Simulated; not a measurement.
# Si: single points about a listed cell

Aim: see how energy, forces, stress and gap of Si answer to random distortions, swapped elements, distortions that keep the symmetry. Nothing is relaxed unless a step says so.

Program: an electronic-structure code. Level of theory: DFT PBE, scalar-relativistic, plane waves, PAW. These are calculated values, not measurements.

### 1 Starting point

It takes space group I4/mmm (No. 139, tetragonal). Conventional cell: a = 6.651 Å, b = 6.651 Å, c = 3.845 Å, α = 90.00°, β = 90.00°, γ = 90.00°. Si (site symmetry m2m) has 4 Si at 2.34 to 2.38 Å as nearest neighbours.

As a file:

```
CELL_PARAMETERS angstrom
-3.32544 3.32544 1.92239
3.32544 -3.32544 1.92239
3.32544 3.32544 -1.92239
ATOMIC_POSITIONS crystal
Si 0.17880 0.17880 0.35760
Si 0.82120 0.82120 0.64240
Si 0.17880 0.82120 0.00000
Si 0.82120 0.17880 0.00000
```

The structure comes from the Materials Project (structure only).

### 2 A random distortion, cell strained

What differs from the listed cell: strain xx, yy, zz, yz, xz, xy = +1.0, +4.2, +1.4, -1.4, +0.3, +1.3 %; atoms moved by 0.15 Å root mean square, at most 0.21 Å.

input.yaml

```yaml
crystal:
  lattice:
    - [-3.3112694103, 3.3942803604, 1.8925238843]
    - [3.3209966817, -3.4496835151, 2.0051899368]
    - [3.3971988907, 3.5356129956, -1.9883631887]
  atoms:
    - { symbol: Si, position: [0.1997606169, 0.1844438666, 0.3455962054] }
    - { symbol: Si, position: [0.8292924347, 0.8392926022, 0.6856627756] }
    - { symbol: Si, position: [0.1521750173, 0.7983483327, -0.0365500034] }
    - { symbol: Si, position: [0.8187704275, 0.1779151985, 0.0052895188] }
basis:
  ecutwfc: 420
kpoints:
  mp_grid: { grid: [10, 10, 10] }
hamiltonian:
  xc: pbe
scf:
  occupations: { method: gaussian, width: 0.05 }
output:
  forces: true
  stress: true
  eigenvalues: true
```

Command:

```bash
dft run input.yaml --threads 1 --pin off --max-ram 1331MiB --backend cpu --events-out ev --progress --plain --runs-dir out
```

Standard output, shortened:

```text
Warning: RAYON_NUM_THREADS=1 ignored (pool sized by the plan → 1); use --threads N
[...]
Pseudopotentials: kind: paw
Pseudopotential: Si, paw, valence charge 4, recommended cutoff 420 eV (normal), Si.paw
Functional definition: PBE
[...]
Crystal: 4 atoms, lattice volume = 90.699 Å³
Basis set: ecut = 420 eV, 1781 PW (Γ), exchange–correlation on 72×72×72 points (8 copies of the dense FFT grid, shifted against one another)
Bands: 12, of which v1, the nominal top of the filled ones, is band 8 counted from 1 (7 counted from 0)
Symmetry: 1 space group operations
Space group: P1 (ITA 1), of the structure as read, at distance tolerance 4.5e-5 Å
k-points: 504 of 1000 (time reversal used)
[...]
SCF iter   1: F=—  HF=-2542.155146 eV  |F-HF|=—  |Δ(HF+E_count)|=         —  Δρ=1.91e-3  dr2=6.41e-3  ethr=1.77e-3  ⟨swp⟩=6.3  Hψ=45473  notcnv=0
[...]
SCF iter   6: F=-2542.154846 eV  HF=-2542.154846 eV  |F-HF|=5.95e-8  |Δ(HF+E_count)|=   7.44e-7  Δρ=5.95e-6  dr2=7.43e-8  ethr=6.25e-10  ⟨swp⟩=7.0  Hψ=34404  notcnv=0
[...]
SCF converged after 6 iterations
Free energy (F): -2542.154846 eV
[...]
E sigma→0 (E₀):  -2542.154568 eV
Entropy (-TS):   -0.000557 eV (-0.139 meV/atom)
Fermi energy:    5.273999 eV
[...]
--- Forces (eV/Å), atoms counted from 1 ---
  atom   1  Si     1.07266545     0.32682792    -0.61668935
  atom   2  Si    -2.57367151    -2.39015016     0.51312180
  atom   3  Si     0.35960506     1.94655442    -0.10921457
  atom   4  Si     1.14140032     0.11675910     0.21277562
[...]
--- Stress (GPa, compression-positive) ---
        1.206199      -2.989038       0.062784
       -2.989038      -0.497159       1.590088
        0.062785       1.590088      -4.692328
  P = ⅓ Tr σ = -1.3278 GPa (-13.278 kbar)
--- Band table (eV; the first three rows and the last of 504) ---
  k-point 0: bands = ["-6.6203", "-2.1121", "-0.6355", "-0.5682", "1.1671", "3.7089", "4.3006", "4.7479", "6.1025", "6.4441", "7.1589", "7.5340"]
[...]
```

It took 2 min on 1 thread of an x86-64 CPU, shared host; peak memory 0.89 GiB.

Sizes of the forces (eV/Å): Si1 1.28, Si2 3.55, Si3 1.98, Si4 1.17.

### 3 One element swapped, cell strained: Si → Ge, first probe

The change: Ge takes all sites of Si, and lengths are scaled by 1.049 as a first guess of the size; strain xx, yy, zz, yz, xz, xy = -3.3, -3.3, -1.8, +0.0, +0.0, +0.0 %; atoms moved by 0.25 Å root mean square, at most 0.25 Å.

input.yaml

```yaml
crystal:
  lattice:
    - [-3.3737833077, 3.3737833077, 1.9805682726]
    - [3.3737833077, -3.3737833077, 1.9805682726]
    - [3.3737833077, 3.3737833077, -1.9805682726]
  atoms:
    - { symbol: Ge, position: [0.1522216499, 0.1522216499, 0.3044432997] }
    - { symbol: Ge, position: [0.8477783501, 0.8477783501, 0.6955567003] }
    - { symbol: Ge, position: [0.1522216499, 0.8477783501, 0.0] }
    - { symbol: Ge, position: [0.8477783501, 0.1522216499, 0.0] }
basis:
  ecutwfc: 420
kpoints:
  mp_grid: { grid: [6, 6, 6] }
hamiltonian:
  xc: pbe
scf:
  occupations: { method: gaussian, width: 0.1 }
output:
  forces: true
  stress: true
  eigenvalues: true
```

Command:

```bash
dft run input.yaml --threads 1 --pin off --max-ram 1331MiB --backend cpu --events-out ev --progress --plain --runs-dir out
```

Standard output, shortened:

```text
[...]
SCF converged after 6 iterations
Free energy (F): -17174.408200 eV
[...]
E sigma→0 (E₀):  -17174.405327 eV
Entropy (-TS):   -0.005745 eV (-1.436 meV/atom)
Fermi energy:    8.338416 eV
[...]
--- Forces (eV/Å), atoms counted from 1 ---
  atom   1  Ge     7.41756224     7.41756224     0.00000000
  atom   2  Ge    -7.41756224    -7.41756224     0.00000000
  atom   3  Ge    -7.41756224     7.41756224    -0.00000000
  atom   4  Ge     7.41756224    -7.41756224     0.00000000
[...]
--- Stress (GPa, compression-positive) ---
       47.639179       0.000000       0.000000
        0.000000      47.639179       0.000000
        0.000000       0.000000      -5.562324
  P = ⅓ Tr σ = 29.9053 GPa (299.053 kbar)
--- Band table (eV; the first three rows and the last of 30) ---
[...]
```

Wall time 11 s (1 thread of an x86-64 CPU, shared host); peak memory 0.39 GiB.

### 4 Substitution of an element, cell strained: Si → Ge

Changes to input.yaml since step 3:

```diff
@@ -13,3 +13,3 @@
 kpoints:
-  mp_grid: { grid: [6, 6, 6] }
+  mp_grid: { grid: [12, 12, 12] }
 hamiltonian:
@@ -22 +22,5 @@
   eigenvalues: true
+  write_density: true
+  write_potential: true
+  elf: true
+  volumetric_format: npy
```

Command:

```bash
dft run input.yaml --threads 1 --pin off --max-ram 1331MiB --backend cpu --events-out ev --progress --plain --runs-dir out
```

Standard output, shortened:

```text
Warning: RAYON_NUM_THREADS=1 ignored (pool sized by the plan → 1); use --threads N
[...]
Pseudopotentials: kind: paw
Pseudopotential: Ge, paw, valence charge 14, recommended cutoff 420 eV (normal), Ge.paw
Functional definition: PBE
[...]
Crystal: 4 atoms, lattice volume = 90.175 Å³
Basis set: ecut = 420 eV, 1767 PW (Γ), exchange–correlation on 72×72×72 points (8 copies of the dense FFT grid, shifted against one another)
Bands: 34, of which v1, the nominal top of the filled ones, is band 28 counted from 1 (27 counted from 0)
Symmetry: 16 space group operations
Space group: I4/mmm (ITA 139), of the structure as read, at distance tolerance 4.5e-5 Å
k-points: 163 of 1728
[...]
SCF iter   1: F=—  HF=-17174.408297 eV  |F-HF|=—  |Δ(HF+E_count)|=         —  Δρ=2.74e-3  dr2=1.18e-2  ethr=1.77e-3  ⟨swp⟩=6.0  Hψ=21529  notcnv=0  defer=8
[...]
SCF iter   8: F=-17174.404900 eV  HF=-17174.404900 eV  |F-HF|=9.38e-8  |Δ(HF+E_count)|=   1.41e-6  Δρ=6.13e-6  dr2=5.38e-8  ethr=1.79e-10  ⟨swp⟩=13.1  Hψ=41671  notcnv=0
[...]
SCF converged after 8 iterations
Free energy (F): -17174.404900 eV
[...]
E sigma→0 (E₀):  -17174.403638 eV
Entropy (-TS):   -0.002525 eV (-0.631 meV/atom)
Fermi energy:    8.437422 eV
[...]
--- Forces (eV/Å), atoms counted from 1 ---
  atom   1  Ge     7.53872978     7.53872978     0.00000000
  atom   2  Ge    -7.53872978    -7.53872978     0.00000000
  atom   3  Ge    -7.53872978     7.53872978    -0.00000000
  atom   4  Ge     7.53872978    -7.53872978    -0.00000000
[...]
--- Stress (GPa, compression-positive) ---
       47.421634       0.000000       0.000000
        0.000000      47.421634       0.000000
        0.000000       0.000000      -5.003208
  P = ⅓ Tr σ = 29.9467 GPa (299.467 kbar)
--- Band table (eV; the first three rows and the last of 163) ---
[...]
```

Wall time 71 s (1 thread of an x86-64 CPU, shared host); peak memory 0.6 GiB.

Axes a, b and c in the maps are those of this run's conventional cell (a, b, c = 6.748, 6.748, 3.961 Å).

Density in a lattice plane of the grid's cell (edges 6.75 and 6.75 Å, at 0.000 of the third edge), which holds Ge.

Ten even steps from '0' (0.01 e/Å³) to '9' (43.90 e/Å³):
```
000000000000000000000000
000231000000000000013200
001892000000000000029710
000231000000000000013200
000000000000000000000000
000000000000000000000000
000000000000000000000000
000000000000000000000000
000000000000000000000000
000000000000000000000000
000000000000000000000000
000000000000000000000000
000000000000000000000000
000000000000000000000000
000000000000000000000000
000231000000000000013200
001792000000000000029810
000231000000000000013200
000000000000000000000000
000000000000000000000000
```
Columns run along the first of these edges and rows up along the second, over one cell in 24 and 20 even steps from the bottom left corner. Atoms in the plane (fractional): Ge at (0.15, 0.15), Ge at (0.85, 0.85), Ge at (0.85, 0.15), Ge at (0.15, 0.85).

ELF in the same plane.

Ten even steps from ' ' (0.01) to '@' (0.73):
```
++++++++++**####**--..      ..--**####**++++++++
##++::    ::==++**--..      ..--**++==::    ::++
%%**..      --++++==..      ..==++++--      ..**
@@##::    ..==++**--..      ..--**++==..    ::##
@@##++==--==++**++--..      ..--++**++==--==++##
%%##**++++******==::..      ..::==******++++**##
++++++++++++++--::..          ..::--++++++++++++
....::::::::......              ......::::::::..
                                                
                                                
                                                
....::::::::......              ......::::::::..
++++++++++++++--::..          ..::--++++++++++++
%%##**++++******==::..      ..::==******++++**##
@@##++==--==++**++--..      ..--++**++==--==++##
@@##::    ..==++**--..      ..--**++==..    ::##
%%**..      --++++==..      ..==++++--      ..**
##++::    ::==++**--..      ..--**++==::    ::++
++++++++++**####**--..      ..--**####**++++++++
==++**%%%%@@@@@@**--          --**@@@@@@%%%%**++
```
Columns run along the first of these edges and rows up along the second, over one cell in 24 and 20 even steps from the bottom left corner. Atoms in the plane (fractional): Ge at (0.15, 0.15), Ge at (0.85, 0.85), Ge at (0.85, 0.15), Ge at (0.15, 0.85).

Both are smooth fields of the valence electrons: close to the nuclei they are not physical.

Outside the cores ELF peaks at 0.73 between the atoms, 1.3 Å from Ge; 0.73 on the Ge–Ge line, 1.4 Å from Ge.

[end of part 1 of 2]
